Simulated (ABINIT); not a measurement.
# BiTe (Fm-3m) in ABINIT: notebook

Runs on BiTe. Level: PBE. Tasks: relaxation of cell and atoms.

Program: ABINIT 10.8.3 (patched build). These are calculated values, not measurements. Logs are shortened: lines on timing, memory, paths and dates and some standing lists are left out, and cuts for length are marked. The log counts tension as positive stress, the text compression.

**1. The structure**

Symmetry: Fm-3m, No. 225, cubic system. Conventional cell: a = 6.470 Å, b = 6.470 Å, c = 6.470 Å, α = 90.00°, β = 90.00°, γ = 90.00°. Bi (site symmetry m-3m) has 6 Te at 3.23 Å as nearest neighbours. Te (site symmetry m-3m) is surrounded by 6 Bi at 3.23 Å.

**2. Relaxation of cell and atoms, PBE, target pressure 20 GPa, at which the enthalpy is minimised**

File run.abi:

```
# Pseudopotentials
pp_dirpath "./"
pseudos "Bi.GGA_PBE-JTH.xml, Te.GGA_PBE-JTH.xml"

# Structure
acell 3*1.0
rprim
     0.0000000000     6.1132640132     6.1132640132
     6.1132640132     0.0000000000     6.1132640132
     6.1132640132     6.1132640132     0.0000000000
ntypat 2
znucl 83 52
natom 2
typat 1 2
xred
     0.0000000000     0.0000000000     0.0000000000
     0.5000000000     0.5000000000     0.5000000000
chkprim 0
chksymtnons 0
tolsym 1.0e-6

# Plane-wave basis
ecut 22.0
pawecutdg 44.0
pawxcdev 0

# k points
kptopt 1
ngkpt 7 7 7
nshiftk 1
shiftk 0.0 0.0 0.0

# Exchange and correlation
ixc 11

# Bands and occupations
nband 15
occopt 3
tsmear 0.05 eV

# SCF cycle
nstep 100
tolvrs 1.0e-9

# Output
iomode 3
prtwf 0
prtden 0
prteig 0
prtebands 0
enunit 1

# Relaxation
ionmov 2
ntime 60
tolmxf 5.0e-5
optcell 2
dilatmx 1.08
ecutsm 0.5
strtarget 3*-6.797862e-04 3*0.0
```

Potentials or basis: JTH PAW PBE v2.0.

Started as:

```sh
$ abinit run.abi > log 2>&1
```

run.abo:

```text
.Version 10.8.3 of ABINIT
 Symmetries : space group Fm -3 m (#225); Bravais cF (face-center cubic)
================================================================================
 Values of the parameters that define the memory need of the present run
     intxc =       0    ionmov =       2      iscf =      17    lmnmax =      18
     lnmax =       6     mgfft =      40  mpssoang =       3    mqgrid =    3001
     natom =       2  nloc_mem =       2    nspden =       1   nspinor =       1
    nsppol =       1      nsym =      48    n1xccc =       1    ntypat =       2
    occopt =       3   xclevel =       2
       mpw =        2858          nfft =       64000          nkpt =          20
 PAW method is used; the additional fine FFT grid is defined by:
   mgfftf=        60    nfftf =    216000
================================================================================
================================================================================

--------------------------------------------------------------------------------
------------- Echo of variables that govern the present computation ------------
--------------------------------------------------------------------------------
 -outvars: echo values of preprocessed input variables --------
            acell      1.0000000000E+00  1.0000000000E+00  1.0000000000E+00 Bohr
              amu      2.08980370E+02  1.27600000E+02
          chkprim           0
      chksymtnons           0
          dilatmx      1.08000000E+00
             ecut      2.20000000E+01 Hartree
           ecutsm      5.00000000E-01 Hartree
           enunit           1
           ionmov           2
              ixc          11
         kptrlatt        7    0    0      0    7    0      0    0    7
          kptrlen      6.05182261E+01
            natom           2
            nband          15
            ngfft          40      40      40
          ngfftdg          60      60      60
             nkpt          20
            nstep         100
             nsym          48
            ntime          60
           ntypat           2
           occopt           3
          optcell           2
        pawecutdg      4.40000000E+01 Hartree
         pawxcdev           0
           prtden           0
        prtebands           0
           prteig           0
            prtwf           0
            rprim      0.0000000000E+00  6.1132640132E+00  6.1132640132E+00
                       6.1132640132E+00  0.0000000000E+00  6.1132640132E+00
                       6.1132640132E+00  6.1132640132E+00  0.0000000000E+00
          spgroup         225
        strtarget     -6.79786200E-04 -6.79786200E-04 -6.79786200E-04
                       0.00000000E+00  0.00000000E+00  0.00000000E+00
           tolsym      1.00000000E-06
           tolvrs      1.00000000E-09
           tsmear      1.83746611E-03 Hartree
            typat      1  2
           useylm           1
[... 679 lines left out ...]
       0.500000000000      0.500000000000      0.500000000000
 rms dE/dt=  0.0000E+00; max dE/dt=  0.0000E+00; dE/dt below (all hartree)
    1       0.000000000000      0.000000000000      0.000000000000
    2       0.000000000000      0.000000000000      0.000000000000

 cartesian coordinates (angstrom) at end:
    1      0.00000000000000     0.00000000000000     0.00000000000000
    2      2.99736176294907     2.99736176294907     2.99736176294907

 cartesian forces (hartree/bohr) at end:
    1     -0.00000000000000    -0.00000000000000    -0.00000000000000
    2     -0.00000000000000    -0.00000000000000    -0.00000000000000
 frms,max,avg= 0.0000000E+00 0.0000000E+00   0.000E+00  0.000E+00  0.000E+00 h/b

 cartesian forces (eV/Angstrom) at end:
    1     -0.00000000000000    -0.00000000000000    -0.00000000000000
    2     -0.00000000000000    -0.00000000000000    -0.00000000000000
 frms,max,avg= 0.0000000E+00 0.0000000E+00   0.000E+00  0.000E+00  0.000E+00 e/A
 length scales=  8.010378323253  8.010378323253  8.010378323253 bohr
              =  4.238909656501  4.238909656501  4.238909656501 angstroms
 Fermi (or HOMO) energy (eV) =   1.67988   Average Vxc (eV)= -10.09879
 Eigenvalues (   eV  ) for nkpt=  20  k points:
 kpt#   1, nband= 15, wtk=  0.00292, kpt=  0.0000  0.0000  0.0000 (reduced coord)
 -21.79806  -21.79806  -21.77985  -21.77985  -21.77985  -13.84080   -5.57429   -1.65718
  -1.65718   -1.65718    4.29594    4.29594    4.29594    5.90059    5.90059
 prteigrs : prtvol=0 or 1, do not print more k-points.

--- !EnergyTerms
iteration_state     : {dtset: 1, itime: 6, icycle: 1, }
comment             : Components of total free energy in Hartree
kinetic             :  7.37262919042146E+00
hartree             :  2.05598441975762E+01
xc                  : -6.74251885823619E+00
Ewald energy        : -6.14739364401623E+01
psp_core            :  7.98103706031198E+00
local_psp           : -6.67586563776522E+01
PAW spherical_terms :  1.86089158022928E+01
internal            : -8.04526854254483E+01
'-kT*entropy'       : -5.05428764704557E-04
total_energy        : -8.04531908542130E+01
total_energy_eV     : -2.18924285105562E+03
...

--- !EnergyTermsDC
iteration_state     : {dtset: 1, itime: 6, icycle: 1, }
comment             : '"Double-counting" decomposition of free energy'
band_energy         : -1.00554974893626E+01
Ewald energy        : -6.14739364401623E+01
psp_core            :  7.98103706031198E+00
xc_dc               : -2.12538661008743E+01
PAW spherical_terms :  4.34958658761461E+00
internal            : -8.04526763824726E+01
'-kT*entropy'       : -5.05428764704557E-04
total_energy_dc     : -8.04531818112373E+01
total_energy_dc_eV  : -2.18924260498371E+03
...

--- !EnergyTermsWithPAWCore
iteration_state     : {dtset: 1, itime: 6, icycle: 1, }
comment             : 'Components of total free energy, including PAW core contributions'
Total energy        : -2.83254867944902E+04
Total energy DC     : -2.83254867854472E+04
Total energy (eV)   : -7.70775761770306E+05
Total energy DC (eV): -7.70775761524234E+05
...

 Cartesian components of stress tensor (hartree/bohr^3)
  sigma(1 1)= -6.79816953E-04  sigma(3 2)=  0.00000000E+00
  sigma(2 2)= -6.79816953E-04  sigma(3 1)=  0.00000000E+00
  sigma(3 3)= -6.79816953E-04  sigma(2 1)=  0.00000000E+00

-Cartesian components of stress tensor (GPa)         [Pressure=  2.0001E+01 GPa]
- sigma(1 1)= -2.00009053E+01  sigma(3 2)=  0.00000000E+00
- sigma(2 2)= -2.00009053E+01  sigma(3 1)=  0.00000000E+00
- sigma(3 3)= -2.00009053E+01  sigma(2 1)=  0.00000000E+00

== END DATASET(S) ==============================================================
================================================================================

 -outvars: echo values of variables after computation  --------
            acell      8.0103783233E+00  8.0103783233E+00  8.0103783233E+00 Bohr
           etotal     -8.0453181811E+01
            fcart     -0.0000000000E+00 -0.0000000000E+00 -0.0000000000E+00
                      -0.0000000000E+00 -0.0000000000E+00 -0.0000000000E+00
            rprim      0.0000000000E+00  7.0710678119E-01  7.0710678119E-01
                       7.0710678119E-01  0.0000000000E+00  7.0710678119E-01
                       7.0710678119E-01  7.0710678119E-01  0.0000000000E+00
           strten     -6.7981695296E-04 -6.7981695296E-04 -6.7981695296E-04
                       0.0000000000E+00  0.0000000000E+00  0.0000000000E+00
           xangst      0.0000000000E+00  0.0000000000E+00  0.0000000000E+00
                       2.9973617629E+00  2.9973617629E+00  2.9973617629E+00
             xred      0.0000000000E+00  0.0000000000E+00  0.0000000000E+00
                       5.0000000000E-01  5.0000000000E-01  5.0000000000E-01
 Calculation completed.
```

Run time: 4.7 min. Hardware: 1 thread of Arm Neoverse N1, shared host; peak memory 0.18 GiB.

What came out:

| Property | Result |
| --- | --- |
| Free energy | -2189.2426 eV |
| Relaxed volume | 26.93 Å³/atom |
| Relaxed cell | a = 4.239 Å, b = 4.239 Å, c = 4.239 Å, α = 60.00°, β = 60.00°, γ = 60.00° |
| Space group after relaxing (to 0.05 Å) | Fm-3m (No. 225) |
| Energy change on relaxing (the enthalpy is what falls) | +372.9 meV/atom |
| Ionic steps | 6 |
| Pressure after relaxing | 20.0 GPa |
| Band gap on the k mesh | none (metal or under the smearing width) |
| Valence electrons inside the program's atomic spheres | Bi 12.25; Te 3.18 |

Step by step:
| step | energy change (eV) | largest force (eV/Å) | pressure (GPa) | volume (Å³) |
| --- | --- | --- | --- | --- |
| 1 | 0.0000 | 0.0000 | 0.84 | 67.71 |
| 2 | 0.0596 | 0.0000 | 4.24 | 63.82 |
| 3 | 1.0769 | 0.0000 | 26.10 | 51.55 |
| 4 | 0.6905 | 0.0000 | 18.95 | 54.31 |
| 5 | 0.7429 | 0.0000 | 19.94 | 53.88 |
| 6 | 0.7459 | 0.0000 | 20.00 | 53.86 |

Final structure:
```
CELL_PARAMETERS angstrom
0.00000 2.99736 2.99736
2.99736 0.00000 2.99736
2.99736 2.99736 0.00000
ATOMIC_POSITIONS crystal
Bi 0.00000 0.00000 0.00000
Te 0.50000 0.50000 0.50000
```

Caveat: the volume moved by over 15 %; spin-orbit coupling is left out, which moves the levels of the heavy elements.

**3. Relaxation of cell and atoms, PBE, target pressure 30 GPa, at which the enthalpy is minimised**

run.abi: that of step 2 with these lines changed.

```diff
@@ -59,2 +59,2 @@
 ecutsm 0.5
-strtarget 3*-6.797862e-04 3*0.0
+strtarget 3*-1.019679e-03 3*0.0
```

Potentials or basis: JTH PAW PBE v2.0.

Started as:

```sh
$ abinit run.abi > log 2>&1
```

It took 4.7 min on 1 thread of Arm Neoverse N1, shared host; peak memory 0.19 GiB.

Results (log left out):

```
Free energy                                            : -2188.6932 eV
Relaxed volume                                         : 25.15 Å³/atom
Relaxed cell                                           : a = 4.143 Å, b = 4.143 Å, c = 4.143 Å, α = 60.00°, β = 60.00°, γ = 60.00°
Space group after relaxing (to 0.05 Å)                 : Fm-3m (No. 225)
Energy change on relaxing (the enthalpy is what falls) : +647.7 meV/atom
Ionic steps                                            : 6
Pressure after relaxing                                : 30.0 GPa
Band gap on the k mesh                                 : none (metal or under the smearing width)
Valence electrons inside the program's atomic spheres  : Bi 12.30; Te 3.23
```

The path:
| step | energy change (eV) | largest force (eV/Å) | pressure (GPa) | volume (Å³) |
| --- | --- | --- | --- | --- |
| 1 | 0.0000 | 0.0000 | 0.84 | 67.71 |
| 2 | 0.1248 | 0.0000 | 6.42 | 61.85 |
| 3 | 2.0035 | 0.0000 | 42.27 | 47.13 |
| 4 | 1.1615 | 0.0000 | 27.62 | 51.04 |
| 5 | 1.2857 | 0.0000 | 29.83 | 50.35 |
| 6 | 1.2953 | 0.0000 | 30.00 | 50.30 |

Final structure:
```xyz
2
Lattice="0.0000 2.9298 2.9298 2.9298 0.0000 2.9298 2.9298 2.9298 0.0000" Properties=species:S:1:pos:R:3 pbc="T T T"
Bi    0.0000    0.0000    0.0000
Te    2.9298    2.9298    2.9298
```

Levels at points of the mesh, in eV from the Fermi level:
```
           k point  band 7  band 8  band 9  band 10  band 11  band 12  band 13  band 14
(0.00, 0.00, 0.00)   -6.88   -3.56   -3.56    -3.56     2.77     2.77     2.77     4.10
```

Caveat: the volume moved by over 15 %; spin-orbit coupling is left out, which moves the levels of the heavy elements.
